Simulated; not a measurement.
# Si2H6O2: one molecule under many settings, part 2 of 2

Gaussian basis; the settings change from run to run.

### Step 7. r2SCAN50/6-31G*

This run has finite nuclei, the search for lower states set to full.

The input, in.yaml:

```yaml
crystal:
  periodic: [false, false, false]
  atoms:
    - {symbol: O, position_ang: [-1.306346, 0.375004, -1.445556]}
    - {symbol: Si, position_ang: [0.054128, 0.590926, -0.541292]}
    - {symbol: O, position_ang: [1.408525, 0.006414, -1.274111]}
    - {symbol: Si, position_ang: [-0.050619, -0.556185, 1.499926]}
    - {symbol: H, position_ang: [-1.594785, -0.525513, -1.603378]}
    - {symbol: H, position_ang: [0.128660, 2.067927, -0.396837]}
    - {symbol: H, position_ang: [1.697698, 0.433463, -2.082877]}
    - {symbol: H, position_ang: [-0.270288, -2.009441, 1.254933]}
    - {symbol: H, position_ang: [-1.188479, -0.046151, 2.312887]}
    - {symbol: H, position_ang: [1.204707, -0.387644, 2.279204]}
basis:
  gaussian: {orbitals: "6-31G*", nuclear_model: gaussian}
hamiltonian: {xc: {name: r2SCAN50}}
scf: {lower_state_search: full}
output: {forces: true}
```

On the command line:

```console
$ dft run in.yaml --threads 2 --pin off --events-out ev --progress --plain --max-ram 22528MiB --backend cpu
```

Log:

```text
Functional definition: r2SCAN50
  name "r2SCAN50"
  cite "Bursch, Neugebauer, Ehlert & Grimme, J. Chem. Phys. 156, 134105 (2022) doi:10.1063/5.0086040"
  cite "Furness, Kaplan, Ning, Perdew & Sun, J. Phys. Chem. Lett. 11, 8208 (2020) doi:10.1021/acs.jpclett.0c02405"
  cite "Furness, Kaplan, Ning, Perdew & Sun, J. Phys. Chem. Lett. 11, 9248 (2020) doi:10.1021/acs.jpclett.0c03077"
  parent r2scan
  parameter a = 0.5
  parameter k0 = 0.174
  parameter k1 = 0.065
  parameter a1 = 4.9479
  exchange = (1 - a)*r2scan_x(k0 = k0, k1 = k1, a1 = a1) + a*exact_x
  correlation = r2scan_c
772 factors; integrals over basis functions are off by at most 9.6e-4 eV
mean field evaluation 1: about -19938.3405 eV, gradient 5.2e1 eV
mean field evaluation 2: about -19938.3671 eV, gradient 5.2e1 eV
mean field evaluation 4: about -19942.9243 eV, gradient 2.2e0 eV
mean field evaluation 8: about -19942.9376 eV, gradient 2.1e-1 eV
mean field evaluation 16: about -19942.9377 eV, gradient 1.4e-5 eV
mean field -19942.93770674 eV, -732.8894429139 hartree, gradient 1.4e-5 eV, S^2 0.000000; 0 other end points of the search recorded, 0 dependent functions left out
the calculation of the forces begins
reference -19942.93771326 eV, -732.8894431538 hartree; 25, 25 occupied and 55, 55 virtual orbitals, 772 factors
Total energy: -19942.93771326 eV, -732.8894431538 hartree
Atom 0 at    -1.306346     0.375004    -1.445556 Å, force    -0.040021    -0.271905    -0.020226 eV/Å
Atom 1 at     0.054128     0.590926    -0.541292 Å, force    -0.000717     0.081316     0.141772 eV/Å
Atom 2 at     1.408525     0.006414    -1.274111 Å, force     0.049961     0.123580    -0.207301 eV/Å
Atom 3 at    -0.050619    -0.556185     1.499926 Å, force     0.005284     0.045285    -0.076798 eV/Å
Atom 4 at    -1.594785    -0.525513    -1.603378 Å, force     0.109539     0.281843     0.057569 eV/Å
Atom 5 at     0.128660     2.067927    -0.396837 Å, force    -0.005408    -0.225122    -0.005205 eV/Å
Atom 6 at     1.697698     0.433463    -2.082877 Å, force    -0.115575    -0.113487     0.243729 eV/Å
Atom 7 at    -0.270288    -2.009441     1.254933 Å, force     0.020050     0.177560     0.047042 eV/Å
Atom 8 at    -1.188479    -0.046151     2.312887 Å, force     0.139783    -0.077966    -0.087712 eV/Å
Atom 9 at     1.204707    -0.387644     2.279204 Å, force    -0.162896    -0.021104    -0.092870 eV/Å
Dipole moment:     0.025176    -0.077318    -0.242063 e Å
```

Wall time 2.3 s (2 threads of AMD EPYC 7R13, shared host).

Largest force 0.308 eV/Å, dipole 1.23 D.

### Step 8. SPW92/6-31++G**

This run has the search for lower states set to full.

in.yaml, as its differences from that of step 7:

```diff
@@ -14,5 +14,4 @@
 basis:
-  gaussian: {orbitals: "6-31G*", nuclear_model: gaussian}
-hamiltonian: {xc: {name: r2SCAN50}}
+  gaussian: {orbitals: "6-31++G**"}
+hamiltonian: {xc: {name: SPW92}}
 scf: {lower_state_search: full}
-output: {forces: true}
```

Launched as before.

Log:

```text
Functional definition: SPW92
  name "SPW92"
  cite "Dirac, Proc. Camb. Phil. Soc. 26, 376 (1930) doi:10.1017/S0305004100016108"
  cite "Slater, Phys. Rev. 81, 385 (1951) doi:10.1103/PhysRev.81.385"
  cite "Perdew & Wang, Phys. Rev. B 45, 13244 (1992) doi:10.1103/PhysRevB.45.13244"
  exchange = slater_x
  correlation = pw_c
1154 factors; their error is unknown
mean field evaluation 1: about -19842.9308 eV, gradient 8.2e1 eV
mean field evaluation 2: about -19782.1782 eV, gradient 1.9e2 eV
mean field evaluation 4: about -19854.7494 eV, gradient 7.9e0 eV
mean field evaluation 8: about -19854.9569 eV, gradient 1.6e-1 eV
mean field evaluation 16: about -19854.9155 eV, gradient 2.7e-4 eV
mean field evaluation 32: about -19850.4883 eV, gradient 2.5e1 eV
mean field -19854.91553505 eV, -729.6546877680 hartree, gradient 3.3e-5 eV, S^2 0.000000; 1 other end points of the search recorded, 0 dependent functions left out
reference -19854.91562438 eV, -729.6546910507 hartree; 25, 25 occupied and 95, 95 virtual orbitals, 1154 factors
Total energy: -19854.91562438 eV, -729.6546910507 hartree
```

It took 1 s on 2 threads of AMD EPYC 7R13, shared host.

### Step 9. wB97X/6-31G*

Set apart from the defaults: charge +1, multiplicity 2.

in.yaml, as its differences from that of step 8:

```diff
@@ -14,4 +14,6 @@
 basis:
-  gaussian: {orbitals: "6-31++G**"}
-hamiltonian: {xc: {name: SPW92}}
-scf: {lower_state_search: full}
+  gaussian: {orbitals: "6-31G*"}
+total_charge: 1
+magnetization: {spin_polarized: true, initial_magnetization: 1}
+hamiltonian: {xc: {name: wB97X}}
+output: {forces: true}
```

The command is unchanged.

Log:

```text
Functional definition: wB97X
  name "wB97X"
  cite "Chai & Head-Gordon, J. Chem. Phys. 128, 084106 (2008) doi:10.1063/1.2834918"
  cite "Becke, J. Chem. Phys. 107, 8554 (1997) doi:10.1063/1.475007"
  parameter omega = 0.3/bohr
  parameter cx = 0.157706
  parameter cx1 = 0.726479
  parameter cx2 = 1.04760
  parameter cx3 = -5.70635
  parameter cx4 = 13.2794
  parameter css1 = -4.33879
  parameter css2 = 18.2308
  parameter css3 = -31.7430
  parameter css4 = 17.2901
  parameter cos1 = 2.37031
  parameter cos2 = -11.3995
  parameter cos3 = 6.58405
  parameter cos4 = -3.78132
  # The coefficients of nought are those of the uniform gas.
  exchange = spin_sum(e_x_unif_sr(omega)*poly(b97_u_x, 1 - cx, cx1, cx2, cx3, cx4)) + cx*exact_x_sr(omega)
      + exact_x_lr(omega)
  correlation = spin_sum(e_c_pw_same_spin*poly(b97_u_same, 1, css1, css2, css3, css4))
      + integral(e_c_pw_opposite_spin*poly(b97_u_opposite, 1, cos1, cos2, cos3, cos4))
772 factors; integrals over basis functions are off by at most 9.6e-4 eV
248 factors; integrals over basis functions are off by at most 4.2e-6 eV
mean field evaluation 1: about -19923.7510 eV, gradient 6.0e1 eV
mean field evaluation 2: about -19909.0761 eV, gradient 8.2e1 eV
mean field evaluation 4: about -19936.2653 eV, gradient 1.7e0 eV
mean field evaluation 8: about -19936.4776 eV, gradient 5.2e-1 eV
mean field evaluation 16: about -19936.4899 eV, gradient 9.5e-3 eV
mean field evaluation 32: about -19936.3307 eV, gradient 2.5e0 eV
mean field -19936.48991935 eV, -732.6524910981 hartree, gradient 5.4e-5 eV, S^2 0.755990; 2 other end points of the search recorded, 0 dependent functions left out
the calculation of the forces begins
reference -19936.48988865 eV, -732.6524899698 hartree; 25, 24 occupied and 55, 56 virtual orbitals, 772 factors
Total energy: -19936.48988865 eV, -732.6524899698 hartree
Atom 0 at    -1.306346     0.375004    -1.445556 Å, force     0.464906    -0.031346     1.667517 eV/Å
Atom 1 at     0.054128     0.590926    -0.541292 Å, force     0.852581     1.165788    -4.078722 eV/Å
Atom 2 at     1.408525     0.006414    -1.274111 Å, force    -0.997823    -0.044719     1.537472 eV/Å
Atom 3 at    -0.050619    -0.556185     1.499926 Å, force    -0.345254    -1.672271     3.238651 eV/Å
Atom 4 at    -1.594785    -0.525513    -1.603378 Å, force    -0.415665    -0.525594    -0.692727 eV/Å
Atom 5 at     0.128660     2.067927    -0.396837 Å, force    -0.030632     0.002211     0.769965 eV/Å
Atom 6 at     1.697698     0.433463    -2.082877 Å, force     0.303886     0.050590    -0.536343 eV/Å
Atom 7 at    -0.270288    -2.009441     1.254933 Å, force     0.028440     0.296552    -0.694197 eV/Å
Atom 8 at    -1.188479    -0.046151     2.312887 Å, force    -0.001047     0.353112    -0.583152 eV/Å
Atom 9 at     1.204707    -0.387644     2.279204 Å, force     0.140608     0.405677    -0.628464 eV/Å
Dipole moment:    -0.065792    -0.066610     0.189887 e Å
```

It took 8 s on 2 threads of AMD EPYC 7R13, shared host.

Largest force 4.327 eV/Å, ⟨S²⟩ 0.756.

### Step 10. SVWN5/def2-mTZVP

This run has charge -1, multiplicity 2, atoms shaken by 0.15 Å, density fitting with def2-universal-jkfit, high accuracy, the search for lower states set to full.

The input, in.yaml:

```yaml
crystal:
  periodic: [false, false, false]
  atoms:
    - {symbol: O, position_ang: [-1.208053, 0.268726, -1.176094]}
    - {symbol: Si, position_ang: [-0.038115, 0.436209, -0.681195]}
    - {symbol: O, position_ang: [1.263274, 0.025304, -1.076177]}
    - {symbol: Si, position_ang: [-0.180265, -0.764342, 1.319447]}
    - {symbol: H, position_ang: [-1.688513, -0.729221, -1.771909]}
    - {symbol: H, position_ang: [0.198397, 2.039481, -0.362820]}
    - {symbol: H, position_ang: [1.862023, 0.350000, -2.133613]}
    - {symbol: H, position_ang: [-0.248816, -2.149925, 1.195847]}
    - {symbol: H, position_ang: [-1.050403, -0.129958, 2.166934]}
    - {symbol: H, position_ang: [1.089667, -0.393355, 2.546024]}
basis:
  gaussian: {orbitals: def2-mTZVP, fitting: {mean_field: def2-universal-jkfit}}
total_charge: -1
magnetization: {spin_polarized: true, initial_magnetization: 1}
hamiltonian: {xc: {name: SVWN5}}
accuracy: high
scf: {lower_state_search: full}
```

Same command.

Log:

```text
Functional definition: SVWN5
  name "SVWN5"
  cite "Dirac, Proc. Camb. Phil. Soc. 26, 376 (1930) doi:10.1017/S0305004100016108"
  cite "Slater, Phys. Rev. 81, 385 (1951) doi:10.1103/PhysRev.81.385"
  cite "Vosko, Wilk & Nusair, Can. J. Phys. 58, 1200 (1980) doi:10.1139/p80-159"
  exchange = slater_x
  correlation = vwn5_c
518 factors; integrals over basis functions are off by at most 8.8e-1 eV
mean field evaluation 1: about -19841.9532 eV, gradient 4.2e1 eV
mean field evaluation 2: about -19841.9525 eV, gradient 4.2e1 eV
mean field evaluation 4: about -19845.0163 eV, gradient 2.9e1 eV
mean field evaluation 8: about -19848.4074 eV, gradient 7.8e0 eV
mean field evaluation 16: about -19849.1449 eV, gradient 7.8e-4 eV
mean field evaluation 32: about -19848.4558 eV, gradient 2.3e0 eV
mean field evaluation 64: about -19827.2382 eV, gradient 7.5e1 eV
mean field evaluation 96: about -19585.4790 eV, gradient 1.8e2 eV
mean field -19849.14490628 eV, -729.4426210722 hartree, gradient 1.9e-8 eV, S^2 0.752636; 7 other end points of the search recorded, 0 dependent functions left out
reference -19849.14491029 eV, -729.4426212194 hartree; 26, 25 occupied and 84, 85 virtual orbitals, 518 factors
Total energy: -19849.14491029 eV, -729.4426212194 hartree
```

Wall time 6.5 s (2 threads of AMD EPYC 7R13, shared host).

⟨S²⟩ 0.753.

### Step 11. The runs in one table

```tsv
level	charge	multiplicity	geometry	functions	energy (eV)	time
B97/aug-cc-pVDZ	0	1	shaken	154	-19945.930	3 s
SPW92/STO-3G	0	1	shaken	34	-19592.338	0.3 s
B97M-V/def2-SVPD	0	1	shaken	142	-19931.059	31 s
HSE06/6-31G	0	1	relaxed	56	-19932.711	0.91 s
PBE-QIDH/def2-TZVPD	0	3	relaxed	220	-19929.669	24 s
r2SCAN50/6-31G*	0	1	relaxed	80	-19942.938	2.3 s
SPW92/6-31++G**	0	1	relaxed	120	-19854.916	1 s
wB97X/6-31G*	1	2	relaxed	80	-19936.490	8 s
SVWN5/def2-mTZVP	-1	2	shaken	110	-19849.145	6.5 s
```

### Step 12. Outcome

What follows sums up all 2 parts.

| quantity | value |
| --- | --- |
| runs | 9 |
| quickest | SPW92/STO-3G, 0.3 s |
| slowest | B97M-V/def2-SVPD, 31 s |
| spread of total energies, same state and geometry | 88.0 eV |

In words: Run time spans a factor of 102, from SPW92/STO-3G to B97M-V/def2-SVPD. The jobs differ in tasks and options as well as level. At the PBE0-D4/def2-TZVP geometry and in the same state, runs without warnings or point charges leave forces up to 0.31 eV/Å (r2SCAN50/6-31G*).
